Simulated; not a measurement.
# NaS: what changed settings do, part 2 of 2

The task: vary one input for NaS at random, run each variation, and where one fails, undo its changes one group at a time.

DFT PBE, scalar-relativistic, plane waves, PAW for the reference; the trials change it, as their inputs show. The steps go on from the part before.

These settings were drawn at random to show what each does; none of the numbers is a converged property of the crystal.

The input of step 2, to which the differences refer:

```yaml
crystal:
  lattice:
    - [0.0, 2.86999, 2.86999]
    - [2.86999, 0.0, 2.86999]
    - [2.86999, 2.86999, 0.0]
  atoms:
    - { symbol: Na, position: [0.0, 0.0, 0.0] }
    - { symbol: S, position: [0.5, 0.5, 0.5], spin: 1.0 }
basis:
  ecutwfc: 420
kpoints:
  mp_grid: { grid: [4, 4, 4] }
hamiltonian:
  xc: pbe
scf:
  occupations: { method: gaussian, width: 0.1 }
  lower_state_search: "off"
output:
  forces: true
  stress: true
  eigenvalues: true
  populations: true
magnetization:
  spin_polarized: true
```

## 8. Trial 4

Changes to input.yaml since step 2:

```diff
@@ -7,5 +7,6 @@
     - { symbol: Na, position: [0.0, 0.0, 0.0] }
-    - { symbol: S, position: [0.5, 0.5, 0.5], spin: 1.0 }
+    - { symbol: S, position: [0.5, 0.5, 0.5], spin: 0.89 }
 basis:
   ecutwfc: 420
+  xc_grid: 4
 kpoints:
@@ -15,4 +16,5 @@
 scf:
-  occupations: { method: gaussian, width: 0.1 }
+  occupations: { method: fermi_dirac, width: 0.18 }
   lower_state_search: "off"
+  convergence: { dr2_threshold: "1e-4 eV" }
 output:
```

The run is started by

```sh
dft run input.yaml --threads 1 --pin off --max-ram 1331MiB --backend cpu --events-out ev --progress --plain --runs-dir out
```

Log (excerpt; [...] marks lines left out):

```text
Warning: scf.convergence.dr2_threshold = 1e-4 eV is looser than this run's default, which is 1e-7 eV or tighter. The error in the forces grows as the threshold's square root, so leave the key out unless less accurate forces are enough
Warning: output.stress: scf.convergence.dr2_threshold = 1e-4 eV is looser than the 2e-10 eV advised for a printed stress (1e-10 eV for each atom of the cell: 2). What an SCF threshold leaves in a stress goes as its square root, and in the free energy as the threshold itself, and one [...]
Warning: RAYON_NUM_THREADS=1 ignored (pool sized by the plan → 1); use --threads N
[...]
Pseudopotentials: kind: paw
Pseudopotential: Na, paw, valence charge 9, recommended cutoff 420 eV (normal), Na.paw
Pseudopotential: S, paw, valence charge 6, recommended cutoff 420 eV (normal), S.paw
Functional definition: PBE
[...]
Crystal: 2 atoms, lattice volume = 47.279 Å³
Basis set: ecut = 420 eV, 941 PW (Γ), exchange–correlation on 120×120×120 points (64 copies of the dense FFT grid, shifted against one another)
Bands: 12, of which v1, the nominal top of the filled ones, is band 8 counted from 1 (7 counted from 0)
[...]
SCF converged after 12 iterations
Magnetization: 0.7510 μB (7.8755 up, 7.1245 down)
Absolute magnetization: 0.7575 μB (∫|ρ↑−ρ↓|, with the PAW one-centre terms)
Spin contamination: 0.0013 ħ² per cell (⟨S²⟩ above its minimum at these occupations)
Per-site moments (μB) at R_I (Å): [(0.008786519448026504, 1.1838708750000002), (0.6042094528863758, 1.1838708750000002)]
Free energy (F): -2389.293992 eV
[...]
E sigma→0 (E₀):  -2389.187452 eV
Entropy (-TS):   -0.213080 eV (-106.540 meV/atom)
Fermi energy:    2.001942 eV
[...]
--- Forces (eV/Å), atoms counted from 1 ---
  atom   1  Na    -0.00000000     0.00000000    -0.00000000
  atom   2  S      0.00000000    -0.00000000    -0.00000000
[...]
--- Stress (GPa, compression-positive) ---
       -0.038850       0.000000      -0.000000
       -0.000000      -0.038850      -0.000000
        0.000000       0.000000      -0.038850
  P = ⅓ Tr σ = -0.0389 GPa (-0.389 kbar)
--- Band table (eV; the first three rows and the last of 16) ---
  k-point 0 ↑: bands = ["-47.9413", "-19.8571", "-19.8571", "-19.8571", "-9.3913", "1.9336", "1.9336", "1.9336", "6.4704", "11.0943", "11.0943", "11.0943"]
[...]
--- Löwdin populations: 2 sites ---
  site symbol       q [e]    m [muB]
     0     Na      8.3633    -0.0152
     1      S      6.5991     0.7693
  spilling = 0.002505 (of n_electrons = 15.000000)
```

It took 3.9 s on 1 thread of an x86-64 CPU, shared host; peak memory 0.36 GiB.

The run converges in 12 SCF iterations on 8 irreducible k-points: energy 5.73 meV per atom above the reference, pressure -0.04 GPa, no gap on the mesh, cell moment 0.75 μB. It warns that the SCF threshold is loose for the forces; that the state wasn't tested for a lower one; that the typed SCF threshold is loose for the stress.

## 9. Trial 5

Contents of input.yaml:

```yaml
crystal:
  lattice:
    - [0.0, 2.86999, 2.86999]
    - [2.86999, 0.0, 2.86999]
    - [2.86999, 2.86999, 0.0]
  atoms:
    - { symbol: Na, position: [0.0, 0.0, 0.0] }
    - { symbol: S, position: [0.5, 0.5, 0.5], spin: 0.89 }
basis:
  ecutwfc: 420
kpoints:
  mp_grid: { grid: [2, 2, 2], shift: [0.96, 0.65, 0.33] }
hamiltonian:
  xc: pbe
  hubbard: { sites: [{ species: S, l: p, u_eff: 4.3 }] }
scf:
  occupations: { method: gaussian, width: 0.1 }
  lower_state_search: "off"
  eigensolver: { real_solve: false }
  max_iter: 80
  convergence: { dr2_threshold: "1e-4 eV" }
output:
  forces: true
  stress: true
  eigenvalues: true
  populations: true
magnetization:
  spin_polarized: true
```

The run is started by

```sh
dft run input.yaml --threads 1 --pin off --max-ram 1331MiB --backend cpu --events-out ev --progress --plain --runs-dir out
```

Log (excerpt; [...] marks lines left out):

```text
Warning: crystal.symmetry: narrowed to the stabiliser of the k-point mesh — unitary ops 48 → 2; excluded 46 operations that carry the 2×2×2 mesh (shift [0.96, 0.65, 0.33]) neither onto itself nor onto its reverse (the run samples exactly the mesh kpoints.mp_grid names, as under [...]
Warning: scf.convergence.dr2_threshold = 1e-4 eV is looser than this run's default, which is 1e-7 eV or tighter. The error in the forces grows as the threshold's square root, so leave the key out unless less accurate forces are enough
Warning: output.stress: scf.convergence.dr2_threshold = 1e-4 eV is looser than the 2e-10 eV advised for a printed stress (1e-10 eV for each atom of the cell: 2). What an SCF threshold leaves in a stress goes as its square root, and in the free energy as the threshold itself, and one [...]
Warning: RAYON_NUM_THREADS=1 ignored (pool sized by the plan → 1); use --threads N
Na: projections on atomic orbitals take those of the free atom [He] 2s2 2p6 3s1, of charge +0.00 (hamiltonian.pseudopotentials.projection_atoms); the dataset's partial waves leave at most 1.8e-8 of an orbital's norm unspanned inside its sphere
[...]
No search for a lower state was made along the close's negative reading: the deck asks for none (scf.lower_state_search: off) (following: asked_to_warn; scf.lower_state_search in the input reference).
SCF converged after 17 iterations
Magnetization: 1.0000 μB (8.0000 up, 7.0000 down)
Absolute magnetization: 1.0415 μB (∫|ρ↑−ρ↓|, with the PAW one-centre terms)
Spin contamination: 0.0105 ħ² per cell (⟨S²⟩ above its minimum at these occupations)
Per-site moments (μB) at R_I (Å): [(0.005219386439080332, 1.1838708750000002), (0.8299301165096626, 1.1838708750000002)]
Free energy (F): -2387.756082 eV
[...]
E sigma→0 (E₀):  -2387.756078 eV
Entropy (-TS):   -0.000009 eV (-0.004 meV/atom)
Fermi energy:    1.904816 eV
[...]
--- Forces (eV/Å), atoms counted from 1 ---
  atom   1  Na     0.00000000     0.00000000     0.00000000
  atom   2  S      0.00000000     0.00000000     0.00000000
[...]
--- Stress (GPa, compression-positive) ---
       -0.025562      -0.044008       0.032948
       -0.044007      -0.402316      -0.603411
        0.032941      -0.603410      -0.382480
  P = ⅓ Tr σ = -0.2701 GPa (-2.701 kbar)
--- Band table (eV; the first three rows and the last of 16) ---
  k-point 0 ↑: bands = ["-48.0420", "-19.9843", "-19.9696", "-19.9314", "-8.8614", "-1.9178", "-0.7378", "-0.5169", "9.0605", "9.6757", "10.1780", "12.4397"]
[...]
Occupation matrices written to <dir>
--- Löwdin populations: 2 sites ---
  site symbol       q [e]    m [muB]
     0     Na      8.3457    -0.0421
     1      S      6.6187     1.0468
  spilling = 0.002375 (of n_electrons = 15.000000)
```

Wall time 7.6 s (1 thread of an x86-64 CPU, shared host); peak memory 0.31 GiB.

The run converges in 17 SCF iterations on 8 irreducible k-points: pressure -0.27 GPa, no gap on the mesh, cell moment 1.00 μB. It warns that the count of filled bands differs between k-points; that the SCF threshold is loose for the forces; that the mesh lowers the symmetry; that the typed SCF threshold is loose for the stress. Under a U the state reached may not be the lowest.

## 10. Summary of the trials

This closing draws on all 2 parts.

```
trial                                                                            keys drawn  first outcome       set back  last run, energy against the reference (per atom)  its CPU time
    1                  the charge, the wavefunction cutoff, the k-points, the spin settings      converged           none                                                n/a           1 s
    2                    the wavefunction cutoff, the k-points, the occupations, the solver        refused     the solver                                           18.8 meV         2.9 s
    3                                            the structure, the charge, the occupations        refused  the structure                                                n/a         2.6 s
    4  the wavefunction cutoff, the SCF limits, the occupations, the grid and accuracy keys      converged           none                                           5.73 meV         3.8 s
    5                            the Hubbard term, the SCF limits, the k-points, the solver      converged           none                                                n/a         7.5 s
```

Of the 5 drawn inputs in this table 3 converged at once. Energies (at zero smearing) are compared only where functional, U, dispersion, potentials, charge, fields and number of atoms are the reference's. Settings here are deliberately varied, not converged.
